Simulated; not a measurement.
# HBr with CH2F2: superposition error and deformation, part 2 of 3

Gaussian basis.

## 10. revPBE-D4/def2-TZVPPD

The inputs:

a/in.yaml

```yaml
crystal:
  periodic: [false, false, false]
  atoms:
    - {symbol: Br, position_ang: [-0.247638, 0.782307, -2.833104]}
    - {symbol: H, position_ang: [-0.327885, -0.332221, -1.950578]}
basis:
  gaussian: {orbitals: "def2-TZVPPD.json"}
hamiltonian: {xc: {name: revPBE}, dispersion: d4}
```

b/in.yaml

```yaml
crystal:
  periodic: [false, false, false]
  atoms:
    - {symbol: F, position_ang: [0.046159, -1.073698, 0.091197]}
    - {symbol: C, position_ang: [0.176013, -0.044118, 0.972153]}
    - {symbol: F, position_ang: [-0.998515, 0.114031, 1.612706]}
    - {symbol: H, position_ang: [0.947915, -0.311230, 1.697570]}
    - {symbol: H, position_ang: [0.403953, 0.864830, 0.409957]}
basis:
  gaussian: {orbitals: "def2-TZVPPD.json"}
hamiltonian: {xc: {name: revPBE}, dispersion: d4}
```

Each run has its own folder and the same command.

Launch:

```
> dft run in.yaml --threads 4 --pin off --events-out ev --progress --plain --max-ram 9574MiB
```

Log of a, shortened:

```text
Functional definition: revPBE
  name "revPBE"
  cite "Zhang & Yang, Phys. Rev. Lett. 80, 890 (1998) doi:10.1103/PhysRevLett.80.890"
  cite "Perdew, Burke & Ernzerhof, Phys. Rev. Lett. 77, 3865 (1996) doi:10.1103/PhysRevLett.77.3865"
[...]
479 factors; their error is unknown
[...]
mean field -70056.79663204 eV, -2574.5397900252 hartree, gradient 3.8e-5 eV, S^2 0.000000; 0 other end points of the search recorded, 0 dependent functions left out
reference -70056.79668907 eV, -2574.5397921210 hartree; 18, 18 occupied and 56, 56 virtual orbitals, 479 factors
Total energy: -70056.82183547 eV, -2574.5407162341 hartree
```

Output in b, shortened:

```text
[... 4 set-up lines as earlier in the session ...]
[...]
686 factors; their error is unknown
[...]
mean field -6503.95912853 eV, -239.0160894316 hartree, gradient 2.1e-5 eV, S^2 0.000000; 0 other end points of the search recorded, 0 dependent functions left out
reference -6503.95918799 eV, -239.0160916169 hartree; 13, 13 occupied and 138, 138 virtual orbitals, 686 factors
Total energy: -6504.11725101 eV, -239.0219003258 hartree
```

Wall times: 0.4 s (a), 0.85 s (b) on 4 threads of AMD EPYC 7R43, shared host.

## 11. B97M-V/def2-TZVPPD

The same edit goes into each in.yaml of step 10 (a, b):

```diff
-hamiltonian: {xc: {name: revPBE}, dispersion: d4}
+hamiltonian: {xc: {name: B97M-V}}
```

The same command starts each run, in its folder.

Launch:

```
> dft run in.yaml --threads 4 --pin off --events-out ev --progress --plain --max-ram 9574MiB
```

Output in a, shortened:

```text
Functional definition: B97M-V
  name "B97M-V"
  cite "Mardirossian & Head-Gordon, J. Chem. Phys. 142, 074111 (2015) doi:10.1063/1.4907719"
[... 2 set-up lines as earlier in the session ...]
  # Of w^i u^j: cxij and so on, Table III.
[...]
  gx(w, u) = cx00 + cx01*u + cx02*u^2 + (cx10 + cx11*u)*w
[...]
  gos(w, u) = cos00 + cos01*u + cos03*u^3 + cos10*w + cos32*w^3*u^2
[...]
      + integral(e_c_pw_mod_opposite_spin*gos(b97_w_opposite, b97_u_opposite)) + vv10(b, c)
479 factors; their error is unknown
[...]
mean field -70050.15774812 eV, -2574.2958155412 hartree, gradient 2.4e-5 eV, S^2 0.000000; 0 other end points of the search recorded, 0 dependent functions left out
reference -70050.15781201 eV, -2574.2958178890 hartree; 18, 18 occupied and 56, 56 virtual orbitals, 479 factors
Total energy: -70050.15781201 eV, -2574.2958178890 hartree
```

b printed, shortened:

```text
[... 5 set-up lines as earlier in the session ...]
  # Of w^i u^j: cxij and so on, Table III.
[...]
  gx(w, u) = cx00 + cx01*u + cx02*u^2 + (cx10 + cx11*u)*w
[...]
  gos(w, u) = cos00 + cos01*u + cos03*u^3 + cos10*w + cos32*w^3*u^2
[...]
      + integral(e_c_pw_mod_opposite_spin*gos(b97_w_opposite, b97_u_opposite)) + vv10(b, c)
686 factors; their error is unknown
[...]
mean field -6504.04417105 eV, -239.0192146865 hartree, gradient 5.6e-5 eV, S^2 0.000000; 0 other end points of the search recorded, 0 dependent functions left out
reference -6504.04423693 eV, -239.0192171076 hartree; 13, 13 occupied and 138, 138 virtual orbitals, 686 factors
Total energy: -6504.04423693 eV, -239.0192171076 hartree
```

They took 0.9 s (a), 3.1 s (b) on 4 threads of AMD EPYC 7R43, shared host.

## 12. HSE06-D4/def2-TZVPPD

The same edit goes into each in.yaml of step 11 (a, b):

```diff
-hamiltonian: {xc: {name: B97M-V}}
+hamiltonian: {xc: hse06, dispersion: d4}
```

The same command starts each run, in its folder.

Launch:

```
> dft run in.yaml --threads 4 --pin off --events-out ev --progress --plain --max-ram 9574MiB
```

a printed, shortened:

```text
Functional definition: HSE06
  name "HSE06"
  cite "Heyd, Scuseria & Ernzerhof, J. Chem. Phys. 118, 8207 (2003) doi:10.1063/1.1564060"
  cite "Krukau, Vydrov, Izmaylov & Scuseria, J. Chem. Phys. 125, 224106 (2006) doi:10.1063/1.2404663"
  cite "Heyd & Scuseria, J. Chem. Phys. 120, 7274 (2004) doi:10.1063/1.1668634"
  cite "Ernzerhof & Perdew, J. Chem. Phys. 109, 3313 (1998) doi:10.1063/1.476928"
[...]
531 factors; their error is unknown
36 factors; integrals over basis functions are off by at most 9.7e-5 eV
[...]
mean field -70054.73041492 eV, -2574.4638579465 hartree, gradient 8.7e-5 eV, S^2 0.000000; 0 other end points of the search recorded, 0 dependent functions left out
reference -70054.73045276 eV, -2574.4638593371 hartree; 18, 18 occupied and 56, 56 virtual orbitals, 531 factors
Total energy: -70054.73552816 eV, -2574.4640458548 hartree
```

b printed, shortened:

```text
[... 6 set-up lines as earlier in the session ...]
[...]
686 factors; their error is unknown
58 factors; integrals over basis functions are off by at most 6.5e-6 eV
[...]
mean field -6499.35030642 eV, -238.8467183430 hartree, gradient 3.2e-5 eV, S^2 0.000000; 0 other end points of the search recorded, 0 dependent functions left out
reference -6499.35035222 eV, -238.8467200260 hartree; 13, 13 occupied and 138, 138 virtual orbitals, 686 factors
Total energy: -6499.37719453 eV, -238.8477064630 hartree
```

Times: 0.5 s (a), 1.4 s (b) on 4 threads of AMD EPYC 7R43, shared host.

## 13. CCSD(T)/def2-TZVPPD

Each input of step 12 (a, b) changes in the same lines:

```diff
-hamiltonian: {xc: hse06, dispersion: d4}
+correlation: {method: ccsd_t}
```

The same command starts each run, in its folder.

Launch:

```
> dft run in.yaml --threads 4 --pin off --events-out ev --progress --plain --max-ram 9574MiB
```

Output in a, shortened:

```text
Functional definition: HF
  name "HF"
  cite "Fock, Z. Phys. 61, 126 (1930) doi:10.1007/BF01340294"
[... 1 set-up line as earlier in the session ...]
[...]
448 factors; integrals over basis functions are off by at most 1.6e-3 eV
[...]
mean field -70014.95714166 eV, -2573.0022171136 hartree, gradient 1.7e-6 eV, S^2 0.000000; 0 other end points of the search recorded, 0 dependent functions left out
9 core orbitals not correlated: weight in the atoms' cores, before any rotation towards them, 1.000 or more for the frozen orbitals, at most 0.000 for the correlated occupied ones
reference -70014.95714166 eV, -2573.0022171136 hartree; 9, 9 occupied and 56, 56 virtual orbitals, 448 factors
second order -7.88017980 eV of doubles, -0.00000000 eV of singles
cycle   1  -7.96320892 eV  change   -8.3e-2 eV  update   4.5e-2
[...]
cycle   7  -8.15037788 eV  change    2.5e-6 eV  update   1.3e-5
perturbative correction -0.24577942 eV, -0.0090322270 hartree
Total energy: -70023.35329896 eV, -2573.3107702030 hartree
```

Log of b, shortened:

```text
[... 4 set-up lines as earlier in the session ...]
[...]
931 factors; integrals over basis functions are off by at most 7.6e-4 eV
[...]
mean field -6476.57180724 eV, -238.0096239381 hartree, gradient 1.2e-6 eV, S^2 0.000000; 0 other end points of the search recorded, 0 dependent functions left out
3 core orbitals not correlated: weight in the atoms' cores, before any rotation towards them, 1.000 or more for the frozen orbitals, at most 0.000 for the correlated occupied ones
reference -6476.57180724 eV, -238.0096239381 hartree; 10, 10 occupied and 138, 138 virtual orbitals, 931 factors
second order -18.33671558 eV of doubles, -0.00000000 eV of singles
cycle   1  -18.20343970 eV  change    1.3e-1 eV  update   8.4e-2
[...]
cycle   9  -18.65149574 eV  change   -4.4e-6 eV  update   1.2e-5
perturbative correction -0.57398736 eV, -0.0210936463 hartree
Total energy: -6495.79729034 eV, -238.7161474103 hartree
```

They took 0.9 s (a), 12 s (b) on 4 threads of AMD EPYC 7R43, shared host; peak memory 1.1 GiB.

## 14. Relaxing HBr alone

File relax-a/in.yaml:

```yaml
crystal:
  periodic: [false, false, false]
  atoms:
    - {symbol: Br, position_ang: [-0.247638, 0.782307, -2.833104]}
    - {symbol: H, position_ang: [-0.327885, -0.332221, -1.950578]}
basis:
  gaussian: {orbitals: def2-TZVP}
hamiltonian: {xc: pbe0, dispersion: d4}
relax: {f_tol: 0.005, max_steps: 200}
```

Launch:

```
> dft run in.yaml --threads 4 --pin off --events-out ev --progress --plain --max-ram 9574MiB
```

The program printed, shortened:

```text
[... 5 set-up lines as earlier in the session ...]
[...]
457 factors; their error is unknown
[...]
mean field -70054.57263636 eV, -2574.4580596915 hartree, gradient 2.1e-5 eV, S^2 0.000000; 0 other end points of the search recorded, 0 dependent functions left out
[...]
reference -70054.57279944 eV, -2574.4580656843 hartree; 18, 18 occupied and 36, 36 virtual orbitals, 457 factors
Total energy: -70054.57831875 eV, -2574.4582685156 hartree
Atom 0 at    -0.247732     0.780998    -2.832068 Å, force     0.000003     0.000035    -0.000028 eV/Å
Atom 1 at    -0.327791    -0.330912    -1.951614 Å, force    -0.000003    -0.000035     0.000028 eV/Å
Dipole moment:    -0.011178    -0.155247     0.122930 e Å
```

Wall time 1.3 s (4 threads of AMD EPYC 7R43, shared host).

The steps of the relaxation:

```csv
step,energy from step 1 (eV),largest force component (eV/Å)
1,0.0000,0.0676
2,-0.0001,0.0121
3,-0.0001,0.0000
```

The bond:

```csv
bond,before (Å),after (Å),change (Å)
Br1–H2,1.424,1.421,-0.003
```

## 15. Relaxing CH2F2 alone

File relax-b/in.yaml:

```yaml
crystal:
  periodic: [false, false, false]
  atoms:
    - {symbol: F, position_ang: [0.046159, -1.073698, 0.091197]}
    - {symbol: C, position_ang: [0.176013, -0.044118, 0.972153]}
    - {symbol: F, position_ang: [-0.998515, 0.114031, 1.612706]}
    - {symbol: H, position_ang: [0.947915, -0.311230, 1.697570]}
    - {symbol: H, position_ang: [0.403953, 0.864830, 0.409957]}
basis:
  gaussian: {orbitals: def2-TZVP}
hamiltonian: {xc: pbe0, dispersion: d4}
relax: {f_tol: 0.005, max_steps: 200}
```

Launch:

```
> dft run in.yaml --threads 4 --pin off --events-out ev --progress --plain --max-ram 9574MiB
```

The program printed, shortened:

```text
[... 5 set-up lines as earlier in the session ...]
[...]
580 factors; their error is unknown
[...]
mean field -6499.55741741 eV, -238.8543295317 hartree, gradient 5.4e-6 eV, S^2 0.000000; 0 other end points of the search recorded, 0 dependent functions left out
[...]
Atom 1 at     0.176327    -0.049882     0.967474 Å, force     0.000433     0.000139    -0.000866 eV/Å
Atom 2 at    -0.998530     0.115543     1.614271 Å, force    -0.002988     0.001509     0.002936 eV/Å
Atom 3 at     0.947254    -0.308785     1.698469 Å, force     0.000942    -0.000264     0.000965 eV/Å
Atom 4 at     0.403821     0.863845     0.411544 Å, force     0.000551     0.001340    -0.000472 eV/Å
Dipole moment:     0.319946     0.209854     0.056142 e Å
```

Run time: 3.6 s. Hardware: 4 threads of AMD EPYC 7R43, shared host.

The steps of the relaxation:

```csv
step,energy from step 1 (eV),largest force component (eV/Å)
1,0.0000,0.3297
2,-0.0014,0.1790
3,-0.0021,0.0030
```

Close pairs (by a distance rule), those that changed most:

```csv
bond,before (Å),after (Å),change (Å)
F1–C2,1.361,1.351,-0.010
C2–F3,1.347,1.351,+0.004
C2–H4,1.092,1.093,+0.001
C2–H5,1.093,1.093,+0.001
```

## 16. PBE-D4/def2-TZVPPD

File free-a/in.yaml:

```yaml
crystal:
  periodic: [false, false, false]
  atoms:
    - {symbol: Br, position_ang: [-0.247732, 0.780998, -2.832068]}
    - {symbol: H, position_ang: [-0.327791, -0.330912, -1.951614]}
basis:
  gaussian: {orbitals: "def2-TZVPPD.json"}
hamiltonian: {xc: pbe, dispersion: d4}
```

File free-b/in.yaml:

```yaml
crystal:
  periodic: [false, false, false]
  atoms:
    - {symbol: F, position_ang: [0.046654, -1.070906, 0.091824]}
    - {symbol: C, position_ang: [0.176327, -0.049882, 0.967474]}
    - {symbol: F, position_ang: [-0.998530, 0.115543, 1.614271]}
    - {symbol: H, position_ang: [0.947254, -0.308785, 1.698469]}
    - {symbol: H, position_ang: [0.403821, 0.863845, 0.411544]}
basis:
  gaussian: {orbitals: "def2-TZVPPD.json"}
hamiltonian: {xc: pbe, dispersion: d4}
```

The same command starts each run, in its folder.

Launch:

```
> dft run in.yaml --threads 4 --pin off --events-out ev --progress --plain --max-ram 9574MiB
```

free-a printed, shortened:

```text
[... 4 set-up lines as earlier in the session ...]
[...]
479 factors; their error is unknown
[...]
mean field -70052.16261369 eV, -2574.3694929918 hartree, gradient 2.8e-5 eV, S^2 0.000000; 0 other end points of the search recorded, 0 dependent functions left out
reference -70052.16265711 eV, -2574.3694945874 hartree; 18, 18 occupied and 56, 56 virtual orbitals, 479 factors
Total energy: -70052.16944217 eV, -2574.3697439339 hartree
```

Output in free-b, shortened:

```text
[... 4 set-up lines as earlier in the session ...]
[...]
686 factors; their error is unknown
[...]
mean field -6499.55616920 eV, -238.8542836607 hartree, gradient 7.8e-6 eV, S^2 0.000000; 0 other end points of the search recorded, 0 dependent functions left out
reference -6499.55621698 eV, -238.8542854164 hartree; 13, 13 occupied and 138, 138 virtual orbitals, 686 factors
Total energy: -6499.59287292 eV, -238.8556324975 hartree
```

Times: 0.4 s (free-a), 0.85 s (free-b) on 4 threads of AMD EPYC 7R43, shared host.

## 17. r2SCAN-D4/def2-TZVPPD

Each input of step 16 (free-a, free-b) changes in the same lines:

```diff
-hamiltonian: {xc: pbe, dispersion: d4}
+hamiltonian: {xc: r2scan, dispersion: d4}
```

Each run has its own folder and the same command.

Launch:

```
> dft run in.yaml --threads 4 --pin off --events-out ev --progress --plain --max-ram 9574MiB
```

Output in free-a, shortened:

```text
[... 5 set-up lines as earlier in the session ...]
[...]
479 factors; their error is unknown
[...]
mean field -70062.30092621 eV, -2574.7420691050 hartree, gradient 1.5e-5 eV, S^2 0.000000; 0 other end points of the search recorded, 0 dependent functions left out
reference -70062.30093768 eV, -2574.7420695264 hartree; 18, 18 occupied and 56, 56 virtual orbitals, 479 factors
Total energy: -70062.30239677 eV, -2574.7421231471 hartree
```

Log of free-b, shortened:

```text
[... 5 set-up lines as earlier in the session ...]
[...]
686 factors; their error is unknown
[...]
mean field -6503.17768946 eV, -238.9873720757 hartree, gradient 1.6e-5 eV, S^2 0.000000; 0 other end points of the search recorded, 0 dependent functions left out
reference -6503.17770568 eV, -238.9873726715 hartree; 13, 13 occupied and 138, 138 virtual orbitals, 686 factors
Total energy: -6503.18631391 eV, -238.9876890182 hartree
```

Times: 0.65 s (free-a), 1.7 s (free-b) on 4 threads of AMD EPYC 7R43, shared host.

## 18. PBE0-D4/def2-TZVPPD

Each input of step 17 (free-a, free-b) changes in the same lines:

```diff
-hamiltonian: {xc: r2scan, dispersion: d4}
+hamiltonian: {xc: pbe0, dispersion: d4}
+output: {orbitals: {seedname: orbitals}}
```

Each run has its own folder and the same command.

Launch:

```
> dft run in.yaml --threads 4 --pin off --events-out ev --progress --plain --max-ram 9574MiB
```

free-a printed, shortened:

```text
[... 5 set-up lines as earlier in the session ...]
[...]
531 factors; their error is unknown
[...]
mean field -70054.61607770 eV, -2574.4596561311 hartree, gradient 7.0e-5 eV, S^2 0.000000; 0 other end points of the search recorded, 0 dependent functions left out
reference -70054.61610638 eV, -2574.4596571852 hartree; 18, 18 occupied and 56, 56 virtual orbitals, 531 factors
Total energy: -70054.62162570 eV, -2574.4598600165 hartree
```

free-b printed, shortened:

```text
[... 5 set-up lines as earlier in the session ...]
[...]
686 factors; their error is unknown
[...]
mean field -6499.62866689 eV, -238.8569479016 hartree, gradient 8.7e-5 eV, S^2 0.000000; 0 other end points of the search recorded, 0 dependent functions left out
reference -6499.62870153 eV, -238.8569491747 hartree; 13, 13 occupied and 138, 138 virtual orbitals, 686 factors
Total energy: -6499.65832768 eV, -238.8580379155 hartree
```

They took 0.4 s (free-a), 1.2 s (free-b) on 4 threads of AMD EPYC 7R43, shared host.

(Part 2 of 3 ends here.)
